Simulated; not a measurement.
**MoW: a trial structure relaxed**

Aim: relax a trial structure of MoW and see where it ends.

Program: an electronic-structure code. Level of theory: DFT PBE, scalar-relativistic, plane waves, PAW. These are calculated values, not measurements.

### 1 The system as given

It takes space group P6_3mc (No. 186, hexagonal). The conventional cell has a = 3.814 Å, b = 3.814 Å, c = 6.222 Å, α = 90.00°, β = 90.00°, γ = 120.00°. Mo (site symmetry 3m) is surrounded by 4 W at 2.33 to 2.34 Å. W (site symmetry 3m) has 4 Mo at 2.33 to 2.34 Å in its first shell of neighbours.

Structure file:

```
CELL_PARAMETERS angstrom
3.81407 0.00000 0.00000
-1.90704 3.30308 0.00000
0.00000 0.00000 6.22196
ATOMIC_POSITIONS crystal
Mo 0.66667 0.33333 0.49995
Mo 0.33333 0.66667 0.99995
W 0.66667 0.33333 0.87591
W 0.33333 0.66667 0.37591
```

A structure generator made this guess: species swapped into a database cell of CdSe (P6_3mc, No. 186), with Mo on the Cd sites and W on the Se sites. The dimensions are guesses.

### 2 The guess as it stands, on a coarse mesh

input.yaml

```yaml
crystal:
  lattice:
    - [3.81407359, 0.0, 0.0]
    - [-1.90703679, 3.30308462, 0.0]
    - [0.0, 0.0, 6.22196023]
  atoms:
    - { symbol: Mo, position: [0.66666667, 0.33333333, 0.49995336] }
    - { symbol: Mo, position: [0.33333333, 0.66666667, 0.99995336] }
    - { symbol: W, position: [0.66666667, 0.33333333, 0.87590665] }
    - { symbol: W, position: [0.33333333, 0.66666667, 0.37590665] }
basis:
  ecutwfc: 420
kpoints:
  mp_grid: { grid: [6, 6, 4] }
hamiltonian:
  xc: pbe
scf:
  occupations: { method: gaussian, width: 0.1 }
  lower_state_search: "off"
output:
  forces: true
  stress: true
  eigenvalues: true
```

Started as:

```bash
dft run input.yaml --threads 1 --pin off --max-ram 2560MiB --backend cpu --events-out ev --progress --plain --runs-dir out
```

Log, cut to the lines that bear on the results:

```text
Warning: RAYON_NUM_THREADS=1 ignored (pool sized by the plan → 1); use --threads N
[...]
Pseudopotentials: kind: paw
Pseudopotential: Mo, paw, valence charge 14, recommended cutoff 420 eV (normal), Mo.paw
Pseudopotential: W, paw, valence charge 14, recommended cutoff 420 eV (normal), W.paw
Functional definition: PBE
[...]
Crystal: 4 atoms, lattice volume = 78.386 Å³
Basis set: ecut = 420 eV, 1521 PW (Γ), exchange–correlation on 54×54×90 points (8 copies of the dense FFT grid, shifted against one another)
Bands: 34, of which v1, the nominal top of the filled ones, is band 28 counted from 1 (27 counted from 0)
Symmetry: 12 space group operations
Space group: P63mc (ITA 186), of the structure as read, at distance tolerance 4.3e-5 Å
[...]
SCF converged after 7 iterations
Free energy (F): -30670.748574 eV
[...]
E sigma→0 (E₀):  -30670.742326 eV
Entropy (-TS):   -0.012497 eV (-3.124 meV/atom)
Fermi energy:    16.421693 eV
[...]
--- Forces (eV/Å), atoms counted from 1 ---
  atom   1  Mo    -0.00000000    -0.00000000     0.76046215
  atom   2  Mo     0.00000000     0.00000000     0.76046215
  atom   3  W     -0.00000000    -0.00000000    -0.76045626
  atom   4  W      0.00000000     0.00000000    -0.76045626
[...]
--- Stress (GPa, compression-positive) ---
       31.246820      -0.000000       0.000000
       -0.000000      31.246820       0.000000
        0.000000       0.000000      32.377033
  P = ⅓ Tr σ = 31.6236 GPa (316.236 kbar)
--- Band table (eV; the first three rows and the last of 21) ---
[...]
```

It took 3.8 s on 1 thread of Arm Neoverse V2, shared host; peak memory 0.32 GiB.

Read-out: pressure 31.6 GPa, largest force 0.76 eV/Å, gap on this mesh none (metal). A cheap, loose relaxation comes first.

### 3 A loose first relaxation

Edit input.yaml of step 2 so:

```diff
@@ -23 +23,6 @@
   eigenvalues: true
+relax:
+  adjacent_minimum: "off"
+  f_tol: 0.04
+  max_steps: 70
+  cell: { stress_tol: 0.4 }
```

Started as:

```bash
dft run input.yaml --threads 1 --pin off --max-ram 2560MiB --backend cpu --events-out ev --progress --plain --runs-dir out
```

Log:

```text
Warning: RAYON_NUM_THREADS=1 ignored (pool sized by the plan → 1); use --threads N
Engine: dft, aarch64-unknown-linux-gnu
[... 4 set-up lines as earlier in the session ...]
  parameter kappa = 0.804
  parameter beta = 0.06672455060314922
  exchange = pbe_x(kappa = kappa, mu = beta*pi^2/3)
  correlation = pbe_c(beta = beta)
Crystal: 4 atoms, lattice volume = 78.386 Å³
Basis set: ecut = 420 eV, 1521 PW (Γ), exchange–correlation on 54×54×90 points (8 copies of the dense FFT grid, shifted against one another)
Bands: 34, of which v1, the nominal top of the filled ones, is band 28 counted from 1 (27 counted from 0)
[... 2 set-up lines as earlier in the session ...]
k-points: 21 of 144 (time reversal used)
Non-local potential: Mo, projectors of the file, l = 0: 3, l = 1: 2, l = 2: 2, l = 3: 1
Non-local potential: W, projectors of the file, l = 0: 3, l = 1: 2, l = 2: 2, l = 3: 1
PAW form: soft (Blöchl's): semilocal exchange-correlation on the pseudo side does not see the compensation charge
PAW one-centre angular grid: Mo, 590 points (default); XC on 64 Gauss nodes
PAW one-centre angular grid: W, 590 points (default); XC on 64 Gauss nodes
Initial density: superposition of atomic densities (neutral atoms: chi_scale 0, normalization atom), corrected by the library's trained network
Initial wavefunctions: pseudopotential atomic-orbital guess
Functional: x = pbe(κ = 0.804, μ = 0.2195149727645171), c = pbe(β = 0.06672455060314922)
SCF iter   1: F=—  HF=-30670.755444 eV  |F-HF|=—  |Δ(HF+E_count)|=         —  Δρ=1.13e-2  dr2=1.03e-1  ethr=1.77e-3  ⟨swp⟩=4.7  Hψ=2909  notcnv=0
preconditioner: auto → Kerker (q_TF=auto, 2.580 Å⁻¹)  [metal: Δε(μ)=0.094 eV  Ē_g=4.029 eV  σ=0.100 eV  W_gap=0.49  n_scr=22 (ndim 8)  ℏωp=20.5 eV  f_vac=0.000  D(μ)=2.30/eV (n_scr^D=22)]
SCF iter   2: F=—  HF=-30670.749757 eV  |F-HF|=—  |Δ(HF+E_count)|=   5.69e-3  Δρ=6.02e-3  dr2=2.81e-2  ethr=1.84e-4  ⟨swp⟩=1.0  Hψ=882  notcnv=0
SCF iter   3: F=—  HF=-30670.748571 eV  |F-HF|=—  |Δ(HF+E_count)|=   1.19e-3  Δρ=7.52e-4  dr2=5.39e-4  ethr=5.01e-5  ⟨swp⟩=2.1  Hψ=915  notcnv=0
SCF iter   4: F=—  HF=-30670.748557 eV  |F-HF|=—  |Δ(HF+E_count)|=   1.39e-5  Δρ=1.54e-4  dr2=2.34e-5  ethr=9.62e-7  ⟨swp⟩=2.0  Hψ=945  notcnv=0
SCF iter   5: F=—  HF=-30670.748573 eV  |F-HF|=—  |Δ(HF+E_count)|=   1.61e-5  Δρ=4.86e-5  dr2=2.32e-6  ethr=4.18e-8  ⟨swp⟩=2.1  Hψ=945  notcnv=0
SCF iter   6: F=—  HF=-30670.748574 eV  |F-HF|=—  |Δ(HF+E_count)|=   1.11e-6  Δρ=1.38e-5  dr2=1.76e-7  ethr=4.15e-9  ⟨swp⟩=2.0  Hψ=937  notcnv=0
SCF iter   7: F=-30670.748574 eV  HF=-30670.748574 eV  |F-HF|=4.69e-9  |Δ(HF+E_count)|=   1.37e-7  Δρ=3.92e-6  dr2=1.29e-8  ethr=1.79e-10  ⟨swp⟩=6.3  Hψ=2454  notcnv=0
SCF 1 converged in 7 iterations: F = -30670.748574 eV  dr2 = 1.29e-8
relax step   1: F+E_penalty+E_count = -30670.74857412 eV  Δ(F+E_penalty+E_count) = +0.000e0 eV  max|allowed force component| = 7.605e-1 eV/Å  Δτ_max = 0.0000 Å  P = +31.624 GPa  Ω = 78.386 Å³  (7 SCF iters, dr2 threshold 1.00e-7 eV, accepted)
[... from here on, the SCF cycles and remarks between the steps are left out ...]
relax step   2: F+E_penalty+E_count = -30672.02088430 eV  Δ(F+E_penalty+E_count) = -1.272e0 eV  max|allowed force component| = 5.157e-1 eV/Å  Δτ_max = 0.0211 Å  P = +8.595 GPa  Ω = 88.572 Å³  energy of the carried Pulay correction = -2.615e-3 eV  (7 SCF iters, dr2 threshold 4.00e-7 eV, accepted)
relax step   3: F+E_penalty+E_count = -30672.34495782 eV  Δ(F+E_penalty+E_count) = -3.241e-1 eV  max|allowed force component| = 1.564e-1 eV/Å  Δτ_max = 0.0448 Å  P = +1.595 GPa  Ω = 92.500 Å³  energy of the carried Pulay correction = -3.540e-3 eV  (7 SCF iters, dr2 threshold 4.00e-7 eV, accepted)
relax step   4: F+E_penalty+E_count = -30672.61334653 eV  Δ(F+E_penalty+E_count) = -2.684e-1 eV  max|allowed force component| = 3.469e-1 eV/Å  Δτ_max = 0.0482 Å  P = -2.051 GPa  Ω = 93.548 Å³  energy of the carried Pulay correction = -3.780e-3 eV  (6 SCF iters, dr2 threshold 4.00e-7 eV, accepted)
relax step   5: F+E_penalty+E_count = -30673.06071665 eV  Δ(F+E_penalty+E_count) = -4.474e-1 eV  max|allowed force component| = 7.196e-1 eV/Å  Δτ_max = 0.0480 Å  P = -4.759 GPa  Ω = 92.069 Å³  energy of the carried Pulay correction = -3.440e-3 eV  (6 SCF iters, dr2 threshold 4.00e-7 eV, accepted)
relax step   6: F+E_penalty+E_count = -30673.73415662 eV  Δ(F+E_penalty+E_count) = -6.734e-1 eV  max|allowed force component| = 1.571e0 eV/Å  Δτ_max = 0.0482 Å  P = -8.696 GPa  Ω = 89.309 Å³  energy of the carried Pulay correction = -2.792e-3 eV  (6 SCF iters, dr2 threshold 4.00e-7 eV, accepted)
relax step   7: F+E_penalty+E_count = -30674.60623623 eV  Δ(F+E_penalty+E_count) = -8.721e-1 eV  max|allowed force component| = 1.643e0 eV/Å  Δτ_max = 0.0482 Å  P = -12.867 GPa  Ω = 84.885 Å³  energy of the carried Pulay correction = -1.706e-3 eV  (6 SCF iters, dr2 threshold 4.00e-7 eV, accepted)
relax step   8: F+E_penalty+E_count = -30675.59920450 eV  Δ(F+E_penalty+E_count) = -9.930e-1 eV  max|allowed force component| = 2.081e0 eV/Å  Δτ_max = 0.0495 Å  P = -16.364 GPa  Ω = 79.345 Å³  energy of the carried Pulay correction = -2.606e-4 eV  (6 SCF iters, dr2 threshold 4.00e-7 eV, accepted)
relax step   9: F+E_penalty+E_count = -30676.72752770 eV  Δ(F+E_penalty+E_count) = -1.128e0 eV  max|allowed force component| = 1.322e0 eV/Å  Δτ_max = 0.0011 Å  P = -3.311 GPa  Ω = 70.884 Å³  energy of the carried Pulay correction = +2.154e-3 eV  (6 SCF iters, dr2 threshold 4.00e-7 eV, accepted)
relax step  10: F+E_penalty+E_count = -30677.19274744 eV  Δ(F+E_penalty+E_count) = -4.652e-1 eV  max|allowed force component| = 5.788e-1 eV/Å  Δτ_max = 0.0164 Å  P = +10.391 GPa  Ω = 64.027 Å³  energy of the carried Pulay correction = +4.321e-3 eV  (6 SCF iters, dr2 threshold 4.00e-7 eV, accepted)
relax step  11: F+E_penalty+E_count = -30673.94171937 eV  Δ(F+E_penalty+E_count) = +3.251e0 eV  max|allowed force component| = 8.832e0 eV/Å  Δτ_max = 0.1951 Å  P = +45.843 GPa  Ω = 68.639 Å³  energy of the carried Pulay correction = +2.841e-3 eV  (7 SCF iters, dr2 threshold 4.00e-7 eV, rejected (line search))
relax step  12: F+E_penalty+E_count = -30677.30322507 eV  Δ(F+E_penalty+E_count) = -1.105e-1 eV  max|allowed force component| = 4.818e-2 eV/Å  Δτ_max = 0.0241 Å  P = -2.915 GPa  Ω = 66.993 Å³  energy of the carried Pulay correction = +3.358e-3 eV  (8 SCF iters, accepted)
relax step  13: F+E_penalty+E_count = -30677.30864939 eV  Δ(F+E_penalty+E_count) = -5.424e-3 eV  max|allowed force component| = 6.803e-2 eV/Å  Δτ_max = 0.0029 Å  P = -0.444 GPa  Ω = 66.268 Å³  energy of the carried Pulay correction = +3.590e-3 eV  (6 SCF iters, dr2 threshold 4.00e-7 eV, accepted)
relax step  14: F+E_penalty+E_count = -30677.30924756 eV  Δ(F+E_penalty+E_count) = -5.982e-4 eV  max|allowed force component| = 5.686e-2 eV/Å  Δτ_max = 0.0034 Å  P = +0.222 GPa  Ω = 66.293 Å³  energy of the carried Pulay correction = +3.582e-3 eV  (6 SCF iters, dr2 threshold 4.00e-7 eV, accepted)
relax step  15: F+E_penalty+E_count = -30677.30944671 eV  Δ(F+E_penalty+E_count) = -1.991e-4 eV  max|allowed force component| = 7.011e-3 eV/Å  Δτ_max = 0.0014 Å  P = -0.004 GPa  Ω = 66.299 Å³  energy of the carried Pulay correction = +3.580e-3 eV  (6 SCF iters, dr2 threshold 2.02e-7 eV, accepted)
relax step  16: F+E_penalty+E_count = -30677.93673602 eV  Δ(F+E_penalty+E_count) = -6.273e-1 eV  max|allowed force component| = 8.201e-2 eV/Å  Δτ_max = 0.0000 Å  P = +9.628 GPa  Ω = 66.299 Å³  stress off target by 2.72e1 GPa  SCF on the basis re-selected at this cell (its energy is not comparable with the rows above)  (6 SCF iters)
relax step  17: F+E_penalty+E_count = -30678.13604084 eV  Δ(F+E_penalty+E_count) = -1.993e-1 eV  max|allowed force component| = 1.477e-1 eV/Å  Δτ_max = 0.0008 Å  P = +4.088 GPa  Ω = 67.254 Å³  energy of the carried Pulay correction = -3.623e-4 eV  (6 SCF iters, dr2 threshold 4.00e-7 eV, accepted)
relax step  18: F+E_penalty+E_count = -30678.22246027 eV  Δ(F+E_penalty+E_count) = -8.642e-2 eV  max|allowed force component| = 1.600e-1 eV/Å  Δτ_max = 0.0089 Å  P = -1.135 GPa  Ω = 68.097 Å³  energy of the carried Pulay correction = -6.886e-4 eV  (6 SCF iters, dr2 threshold 4.00e-7 eV, accepted)
relax step  19: F+E_penalty+E_count = -30678.24057582 eV  Δ(F+E_penalty+E_count) = -1.812e-2 eV  max|allowed force component| = 2.272e-1 eV/Å  Δτ_max = 0.0091 Å  P = -0.066 GPa  Ω = 67.402 Å³  energy of the carried Pulay correction = -4.789e-4 eV  (6 SCF iters, dr2 threshold 4.00e-7 eV, accepted)
relax step  20: F+E_penalty+E_count = -30678.30146073 eV  Δ(F+E_penalty+E_count) = -6.088e-2 eV  max|allowed force component| = 1.803e-2 eV/Å  Δτ_max = 0.0251 Å  P = +1.194 GPa  Ω = 66.538 Å³  energy of the carried Pulay correction = -2.284e-4 eV  (6 SCF iters, dr2 threshold 4.00e-7 eV, accepted)
relax step  21: F+E_penalty+E_count = -30678.35110397 eV  Δ(F+E_penalty+E_count) = -4.964e-2 eV  max|allowed force component| = 1.005e0 eV/Å  Δτ_max = 0.0328 Å  P = +4.514 GPa  Ω = 65.518 Å³  energy of the carried Pulay correction = +4.789e-5 eV  (6 SCF iters, dr2 threshold 4.00e-7 eV, accepted)
relax step  22: F+E_penalty+E_count = -30678.43972987 eV  Δ(F+E_penalty+E_count) = -8.863e-2 eV  max|allowed force component| = 6.574e-1 eV/Å  Δτ_max = 0.0049 Å  P = +1.433 GPa  Ω = 66.317 Å³  energy of the carried Pulay correction = -2.597e-4 eV  (6 SCF iters, dr2 threshold 4.00e-7 eV, accepted)
relax step  23: F+E_penalty+E_count = -30678.48767385 eV  Δ(F+E_penalty+E_count) = -4.794e-2 eV  max|allowed force component| = 1.763e-1 eV/Å  Δτ_max = 0.0131 Å  P = -0.469 GPa  Ω = 66.879 Å³  energy of the carried Pulay correction = -4.794e-4 eV  (6 SCF iters, dr2 threshold 4.00e-7 eV, accepted)
relax step  24: F+E_penalty+E_count = -30678.48155943 eV  Δ(F+E_penalty+E_count) = +6.114e-3 eV  max|allowed force component| = 1.963e-1 eV/Å  Δτ_max = 0.0096 Å  P = -0.809 GPa  Ω = 66.990 Å³  energy of the carried Pulay correction = -5.005e-4 eV  (6 SCF iters, dr2 threshold 4.00e-7 eV, rejected (line search))
relax step  25: F+E_penalty+E_count = -30678.49041707 eV  Δ(F+E_penalty+E_count) = -2.743e-3 eV  max|allowed force component| = 1.699e-2 eV/Å  Δτ_max = 0.0053 Å  P = +0.523 GPa  Ω = 66.636 Å³  energy of the carried Pulay correction = -3.980e-4 eV  (6 SCF iters, accepted)
relax step  26: F+E_penalty+E_count = -30678.49066223 eV  Δ(F+E_penalty+E_count) = -2.452e-4 eV  max|allowed force component| = 9.107e-4 eV/Å  Δτ_max = 0.0004 Å  P = -0.023 GPa  Ω = 66.778 Å³  energy of the carried Pulay correction = -4.452e-4 eV  (6 SCF iters, dr2 threshold 4.00e-7 eV, accepted)
relax step  27: F+E_penalty+E_count = -30678.49580993 eV  Δ(F+E_penalty+E_count) = -5.148e-3 eV  max|allowed force component| = 1.300e-3 eV/Å  Δτ_max = 0.0000 Å  P = +0.125 GPa  Ω = 66.778 Å³  stress off target by 4.19e-1 GPa  SCF on the basis re-selected at this cell (its energy is not comparable with the rows above)  (6 SCF iters)
relax step  28: F+E_penalty+E_count = -30678.49592440 eV  Δ(F+E_penalty+E_count) = -1.145e-4 eV  max|allowed force component| = 6.187e-4 eV/Å  Δτ_max = 0.0000 Å  P = +0.023 GPa  Ω = 66.816 Å³  energy of the carried Pulay correction = -1.245e-5 eV  (6 SCF iters, dr2 threshold 4.00e-7 eV, accepted)
relax step  29: F+E_penalty+E_count = -30678.49593566 eV  Δ(F+E_penalty+E_count) = -1.127e-5 eV  max|allowed force component| = 6.173e-4 eV/Å  Δτ_max = 0.0000 Å  P = +0.023 GPa  Ω = 66.816 Å³  stress off target by 1.01e-1 GPa  SCF on the basis re-selected at this cell (its energy is not comparable with the rows above)  (6 SCF iters)
basis re-selected at this cell: Δ(F+E_penalty+E_count) = -1.127e-5 eV, ΔP = -0.000 GPa vs the last step (what re-selecting the basis moved, of the pressure what is left beyond the Pulay correction that the steps carried, after the strain that the cell walked since its last selection, with what the two solves' SCF thresholds leave and, on support functions, any second-order correction that the steps lacked; it is no measure of the basis error at this ecutwfc). This SCF's stress stands 1.01e-1 GPa from its target on what of the cell is left free (relax.cell.stress_tol is 4.00e-1 GPa) and its largest allowed force component is 6.17e-4 eV/Å (relax.f_tol is 4.00e-2 eV/Å): within both
SCF converged after 6 iterations
Free energy (F): -30678.495936 eV
Harris-Foulkes:  -30678.495936 eV  (|F-HF|=3.64e-12)
Internal energy: -30678.471993 eV  (E = F + TS)
E sigma→0 (E₀):  -30678.483964 eV
Entropy (-TS):   -0.023943 eV (-5.986 meV/atom)
Fermi energy:    20.318303 eV
--- Per-component energies (eV) ---
  E_band       = -343.315329
  E_kinetic    = 1780.855176
  E_local      = -3035.316846  (includes V_loc(G=0)·N_el)
  E_nonlocal   = 291.279576
  E_hartree    = 1045.800806
  E_xc         = -898.590529
  E_vxc        = -932.694154  (∫ρ·V_xc dr)
  E_paw        = -23528.534730  (= ΣΔE_a)
  E_vpaw       = -539.040661  (= ΣTr[D̂ρ^β])
  E_aug_tail   = -0.000034  (compensation charges beyond the density's cutoff)
  E_ewald      = -6333.965412
  E_smearing   = -0.023943  (= −TS)
  E_closure    = 0.000000  (closes the sum)
  Σ components = -30678.495936   (vs F -30678.495936, Δ=0.00e0)
--- Forces (eV/Å), atoms counted from 1 ---
  atom   1  Mo    -0.00000000    -0.00000000    -0.00061727
  atom   2  Mo     0.00000000     0.00000000    -0.00061727
  atom   3  W     -0.00000000    -0.00000000     0.00061729
  atom   4  W      0.00000000     0.00000000     0.00061729
  max |Σ_I F_I| component: 4.83e-8 eV/Å
--- Stress (GPa, compression-positive) ---
       -0.016811       0.000000      -0.000000
        0.000000      -0.016811       0.000000
       -0.000000       0.000000       0.101365
  P = ⅓ Tr σ = 0.0226 GPa (0.226 kbar)
--- Band table (eV; the first three rows and the last of 21) ---
  k-point 0: bands = ["-53.5127", "-53.5126", "-40.6254", "-40.6241", "-18.0004", "-17.8978", "-17.1712", "-17.1712", "-17.1703", "-17.1703", "-14.7765", "-14.6320", "-14.0501", "-14.0501", "-14.0484", "-14.0484", "12.0861", "13.1274", "14.8511", "15.5115", "17.1639", "17.2986", "19.3794", "19.4293", "19.4293", "19.6199", "19.6199", "19.8853", "19.8853", "20.1240", "20.1240", "20.1641", "21.6540", "21.6540"]
[... 3 lines left out ...]
--- Relaxed structure (26 steps of the walk, 24 accepted, 3 SCFs on fresh bases) ---
  F+E_penalty+E_count = -30678.49593566 eV   max|allowed force component| = 6.173e-4 eV/Å   (the final SCF, on the basis selected at the relaxed cell)
  cell:  # Å, volume = 66.8159 Å³
    - [2.7742168108094165, -2.0997167478714828e-9, -2.525963136144085e-32]
    - [-1.3871084035863002, 2.402542234816661, 6.633994687799741e-32]
    - [-4.120644706368864e-32, 1.0117279414957755e-31, 10.024626450831056]
  atoms:
    - { symbol: Mo, position: [0.6666666666666665, 0.3333333333333332, 0.5569018993162456] }
    - { symbol: Mo, position: [0.3333333333333333, 0.6666666666666665, 1.0569018993162453] }
    - { symbol: W, position: [0.6666666666666665, 0.3333333333333332, 0.8189581106837542] }
    - { symbol: W, position: [0.3333333333333333, 0.6666666666666665, 0.3189581106837544] }
```

Wall time 2.1 min (1 thread of Arm Neoverse V2, shared host); peak memory 0.34 GiB.

The steps of the relaxation:

| step | E - E(step 1) (eV/cell) | largest force component (eV/Å) | pressure (GPa) | volume (Å³) |
| --- | --- | --- | --- | --- |
| 1 | 0.0000 | 0.7605 | 31.62 | 78.39 |
| 2 | -1.2723 | 0.5157 | 8.59 | 88.57 |
| 3 | -1.5964 | 0.1564 | 1.59 | 92.50 |
| 4 | -1.8648 | 0.3469 | -2.05 | 93.55 |
| 5 | -2.3121 | 0.7196 | -4.76 | 92.07 |
| 6 | -2.9856 | 1.5707 | -8.70 | 89.31 |
| 7 | -3.8577 | 1.6432 | -12.87 | 84.89 |
| 8 | -4.8506 | 2.0810 | -16.36 | 79.34 |
| 9 | -5.9790 | 1.3216 | -3.31 | 70.88 |
| 10 | -6.4442 | 0.5788 | 10.39 | 64.03 |
| 11 | -3.1931 | 8.8325 | 45.84 | 68.64 |
| 12 | -6.5547 | 0.0482 | -2.91 | 66.99 |
| 13 | -6.5601 | 0.0680 | -0.44 | 66.27 |
| 14 | -6.5607 | 0.0569 | 0.22 | 66.29 |
| 15 | -6.5609 | 0.0070 | 0.00 | 66.30 |
| 16 | -7.1882 | 0.0820 | 9.63 | 66.30 |
| 17 | -7.3875 | 0.1477 | 4.09 | 67.25 |
| 18 | -7.4739 | 0.1600 | -1.13 | 68.10 |
| 19 | -7.4920 | 0.2272 | -0.07 | 67.40 |
| 20 | -7.5529 | 0.0180 | 1.19 | 66.54 |
| 21 | -7.6025 | 1.0051 | 4.51 | 65.52 |
| 22 | -7.6912 | 0.6574 | 1.43 | 66.32 |
| 23 | -7.7391 | 0.1763 | -0.47 | 66.88 |
| 24 | -7.7330 | 0.1963 | -0.81 | 66.99 |
| 25 | -7.7418 | 0.0170 | 0.52 | 66.64 |
| 26 | -7.7421 | 0.0009 | -0.02 | 66.78 |
| 27 | -7.7472 | 0.0013 | 0.13 | 66.78 |
| 28 | -7.7473 | 0.0006 | 0.02 | 66.82 |
| 29 | -7.7474 | 0.0006 | 0.02 | 66.82 |

Step 1 is the start. Steps 16, 27, 29 each repeat the geometry before them on a plane-wave basis chosen anew, so the energy can jump there without any move. Steps 11, 24 were tried and not accepted.

|  | before | after | change |
| --- | --- | --- | --- |
| a (Å) | 3.814 | 2.774 | -27.3 % |
| b (Å) | 3.814 | 2.774 | -27.3 % |
| c (Å) | 6.222 | 10.025 | +61.1 % |
| volume (Å³/atom) | 19.60 | 16.70 | -14.8 % |
| shortest distance (Å) | 2.333 | 2.627 | +12.6 % |
| space group (0.01 Å) | P6_3mc | P6_3mc | same |

Forces and stress were held to the start's 12 operations: a distortion of lower symmetry was not tested.

### 4 Spin check on a coarse mesh

input.yaml

```yaml
crystal:
  lattice:
    - [2.7742168108, 0.0, 0.0]
    - [-1.3871084054, 2.4025422338, 0.0]
    - [0.0, 0.0, 10.0246264508]
  atoms:
    - { symbol: Mo, position: [0.6666666667, 0.3333333333, 0.5569018993], spin: 1.0 }
    - { symbol: Mo, position: [0.3333333333, 0.6666666667, 0.0569018993], spin: 1.0 }
    - { symbol: W, position: [0.6666666667, 0.3333333333, 0.8189581107] }
    - { symbol: W, position: [0.3333333333, 0.6666666667, 0.3189581107] }
basis:
  ecutwfc: 420
kpoints:
  mp_grid: { grid: [6, 6, 2] }
hamiltonian:
  xc: pbe
scf:
  occupations: { method: gaussian, width: 0.1 }
  lower_state_search: "off"
output:
  forces: true
  stress: true
  eigenvalues: true
  populations: true
magnetization:
  spin_polarized: true
```

Started as:

```bash
dft run input.yaml --threads 1 --pin off --max-ram 2560MiB --backend cpu --events-out ev --progress --plain --runs-dir out
```

Log, cut to the lines that bear on the results:

```text
[...]
SCF converged after 16 iterations
Magnetization: 0.0000 μB (28.0000 up, 28.0000 down)
Absolute magnetization: 0.0000 μB (∫|ρ↑−ρ↓|, with the PAW one-centre terms)
Spin contamination: 0.0000 ħ² per cell (⟨S²⟩ above its minimum at these occupations)
[...]
        0.033548      -0.000000      -0.000000
       -0.000000       0.033548       0.000000
       -0.000000       0.000000       0.820651
  P = ⅓ Tr σ = 0.2959 GPa (2.959 kbar)
--- Band table (eV; the first three rows and the last of 28) ---
[...]
--- Löwdin populations: 4 sites ---
  site symbol       q [e]    m [muB]
     0     Mo     14.0088    -0.0000
     1     Mo     14.0088    -0.0000
     2      W     13.8064     0.0000
     3      W     13.8064     0.0000
  spilling = 0.006600 (of n_electrons = 56.000000)
```

Wall time 10 s (1 thread of Arm Neoverse V2, shared host); peak memory 0.33 GiB.

Site by site:

| atom | Löwdin electrons |
| --- | --- |
| Mo1 | 14.01 |
| Mo2 | 14.01 |
| W3 | 13.81 |
| W4 | 13.81 |

The Löwdin counts miss 0.37 of the 56 electrons, which the atomic orbitals do not span, so they are no charges.

The same cell is solved with trial moments on Mo. The largest site moment that stays is 0.00 μB and the cell's total 0.00 μB. The workflow keeps spin only above 0.25 μB on a site, so the next run goes without spin.

[end of part 1 of 3]
